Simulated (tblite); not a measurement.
# GFN1-xTB run of NF3 (nitrogen trifluoride)

Aim: the electronic atomisation energy of NF3 (nitrogen trifluoride) at GFN1-xTB, from 3 runs. 

The calculation is run with tblite 0.8.0.

10 further runs of the same task are left out: 10 set aside as unsound or not needed.

**Measured values to compare with.**

From NIST-JANAF tables, for the gas at 298.15 K: atomisation enthalpy 842.65 kJ/mol.

NIST CCCBDB quotes, for the gas: dipole moment 0.23 D.

How close the calculation comes is told below.

### 1 The molecule

The species is NF3 (4 atoms), meant as a singlet with charge 0. As SMILES, `FN(F)F`. Geometry: optimised at GFN1-xTB.

Bond lengths: F1–N2 1.354 Å, N2–F3 1.354 Å, N2–F4 1.354 Å. Angles: F1–N2–F3 102.0°, F1–N2–F4 102.0°, F3–N2–F4 102.0°.

### 2 The harmonic vibrations at GFN1-xTB

File geom.xyz:

```xyz
4

F      0.609837     0.000477     1.061464
N      0.353570    -0.074188    -0.266368
F     -0.633402    -1.000672    -0.309935
F     -0.330005     1.074393    -0.485161
```

File calc.py:

```python
import json
import numpy as np
from tblite.interface import Calculator
from tblite.interface import symbols_to_numbers
from ase.data import atomic_masses

symbols = list(map(str, np.loadtxt("geom.xyz", skiprows=2, usecols=0, dtype=str, ndmin=1)))
numbers = np.array(symbols_to_numbers(symbols))
positions = np.loadtxt("geom.xyz", skiprows=2, usecols=(1, 2, 3), ndmin=2) / 0.52917721

calc = Calculator("GFN1-xTB", numbers, positions, charge=0, uhf=0)
calc.set("verbosity", 0)
calc.set("accuracy", 0.01)
sp = calc.singlepoint()
h = 0.005  # bohr
n = positions.size
H, D = np.zeros((n, n)), np.zeros((n, 3))
for a in range(n):
    g, d = [], []
    for sign in (1, -1):
        x = positions.ravel().copy()
        x[a] += sign * h
        calc.update(x.reshape(-1, 3))
        y = calc.singlepoint()
        g.append(y.get('gradient').ravel())
        d.append(y.get('dipole'))
    H[a], D[a] = (g[0] - g[1]) / (2 * h), (d[0] - d[1]) / (2 * h)
mass = np.repeat(atomic_masses[numbers], 3)
H = (H + H.T) / 2 / np.sqrt(np.outer(mass, mass))
# project out translations and rotations
com = positions - atomic_masses[numbers] @ positions / atomic_masses[numbers].sum()
T = [np.tile(v, len(numbers)) for v in np.eye(3)] + [np.cross(com, v).ravel() for v in np.eye(3)]
U, sv, _ = np.linalg.svd((np.array(T) * np.sqrt(mass)).T)
Q = U[:, (sv > 1e-3 * sv.max()).sum():]
w, V = np.linalg.eigh(Q.T @ H @ Q)
freq = np.sign(w) * np.sqrt(np.abs(w)) * 5140.487
inten = (((Q @ V).T / np.sqrt(mass)) @ D) ** 2
inten = inten.sum(axis=1) * 974.88
print(f"E = {sp.get('energy'):.8f} Eh, max gradient {np.abs(sp.get('gradient')).max():.2e} Eh/bohr")
print("mode   frequency/cm^-1   IR/(km/mol)")
for i, (v, s) in enumerate(zip(freq, inten), 1):
    print(f"{i:4d} {v:14.2f} {s:14.3f}")
zpe = freq[freq > 0].sum() / 2 / 219474.63
print(f"imaginary modes: {(freq < -10).sum()}, zero-point energy {zpe:.6f} Eh = {zpe * 27.211386:.4f} eV")
out = {k: np.asarray(sp.get(k)).tolist() for k in ("energy", "gradient", "charges", "dipole", "orbital-energies", "orbital-occupations")}
out.update(symbols=symbols, positions=(positions * 0.529177210903).tolist(), frequencies=freq.tolist(), intensities=inten.tolist(), zpe=zpe)
json.dump(out, open("results.json", "w"))
```

The run is started by

```sh
$ python calc.py
```

Output:

```text
E = -18.47511968 Eh, max gradient 1.19e-05 Eh/bohr
mode   frequency/cm^-1   IR/(km/mol)
   1         480.56          0.320
   2         480.57          0.320
   3         629.71         19.371
   4         881.54        242.821
   5         881.55        242.819
   6        1055.07         27.577
imaginary modes: 0, zero-point energy 0.010044 Eh = 0.2733 eV
```

Run time: 0.32 s. Hardware: 1 thread of Arm Neoverse N1, shared host.

### 3 The F atom: the energy at GFN1-xTB

File script.py:

```python
import json
import numpy as np
from ase import Atoms
from tblite.ase import TBLite
from ase.units import Debye

atoms = Atoms(
    symbols=["F"],
    positions=[
        [0.000000, 0.000000, 0.000000],
    ],
)
start = atoms.get_positions()

atoms.calc = TBLite(
    method="GFN1-xTB",
    multiplicity=2,
    accuracy=0.1,
    spin_polarization=1.0,
    verbosity=0,
)
print(f"Energy: {atoms.get_potential_energy():.6f} eV")
print(f"Dipole: {np.linalg.norm(atoms.get_dipole_moment()) / Debye:.4f} D")
for a, q in zip(atoms, atoms.get_charges()):
    print(f"{a.symbol}{a.index + 1} {q:+.4f}")
json.dump(dict(energy=atoms.get_potential_energy(), forces=atoms.get_forces().tolist(), dipole=atoms.get_dipole_moment().tolist(), charges=atoms.get_charges().tolist(),
               symbols=atoms.get_chemical_symbols(), start=start.tolist(), final=atoms.positions.tolist()), open("results.json", "w"))
```

Run the same way, it converges to -5.01191 Eh (log not shown).

### 4 The N atom: the energy at GFN1-xTB

File calc.py:

```python
import json
import numpy as np
from tblite.interface import Calculator

symbols = ["N"]
numbers = np.array([7])
positions = np.array([  # bohr
    [0.000000, 0.000000, 0.000000],
])

calc = Calculator("GFN1-xTB", numbers, positions, charge=0, uhf=3)
calc.set("accuracy", 0.1)
calc.add("spin-polarization", 1.0)
res = calc.singlepoint()

print(f"total energy: {res.get('energy') * 2625.4996:.8f} kJ/mol")
eps = np.atleast_2d(res.get("orbital-energies")) * 27.211386
occ = np.atleast_2d(res.get("orbital-occupations"))
filled = occ.sum(axis=0) if eps.shape[0] == 1 else occ[0]
homo = np.nonzero(filled > 0.5)[0].max()
print("  MO   occupation   energy/eV")
for i in range(max(0, homo - 4), min(eps.shape[1], homo + 5)):
    print(f"{i + 1:4d} {filled[i]:10.4f} {eps[0, i]:12.4f}")
mu = res.get("dipole") * 2.541746
print(f"dipole: {np.linalg.norm(mu):.4f} D, components " + " ".join(f"{c:.4f}" for c in mu))
q = res.get("charges")
print("Charges:", " ".join(f"{s}{i + 1}={c:+.4f}" for i, (s, c) in enumerate(zip(symbols, q))))
out = {k: np.asarray(res.get(k)).tolist() for k in ("energy", "gradient", "charges", "dipole", "orbital-energies", "orbital-occupations")}
out.update(symbols=symbols, positions=(positions * 0.529177210903).tolist())
json.dump(out, open("results.json", "w"))
```

Run the same way, it converges to -3.00978 Eh (log not shown).

### 5 Results

Level: GFN1-xTB.

| quantity | value |
| --- | --- |
| molecule: total energy | -18.47512 Eh |
| molecule: dipole moment | 0.72 D |
| molecule: HOMO energy | -14.37 eV |
| molecule: LUMO energy | -5.07 eV |
| molecule: HOMO–LUMO gap | 9.31 eV |
| molecule: largest force on an atom | 0.001 eV/Å |
| molecule: lowest harmonic wavenumber | 481 cm⁻¹ |
| molecule: highest harmonic wavenumber | 1055 cm⁻¹ |
| molecule: zero-point energy | 26.4 kJ/mol |
| F atom: total energy | -5.01191 Eh |
| F atom: dipole moment | 0.00 D |
| F atom: largest force on an atom | 0.000 eV/Å |
| N atom: total energy | -3.00978 Eh |
| N atom: dipole moment | 0.00 D |
| N atom: HOMO energy (as the program lists it) | -14.97 eV |
| N atom: largest force on an atom | 0.000 eV/Å |
| electronic atomisation energy | 11.690 eV |

**Reading.** Taking the molecule apart into free atoms costs 11.69 eV (1128 kJ/mol), before zero-point energy and without spin-orbit coupling. With the thermal term of GFN2-xTB and the atoms' spin-orbit lowering this is an atomisation enthalpy of 1112 kJ/mol at 298 K; the measured one is 843 kJ/mol (NIST-JANAF tables), an error of +270 kJ/mol. Tight-binding and semi-empirical models aren't fitted to free atoms, so this value can be far from the true one. All 6 modes (molecule) are real, so the shape is a minimum at this level. Experiment gives 0.23 D for the dipole moment (NIST CCCBDB), so the computed value is 0.49 D (212 %) too high.
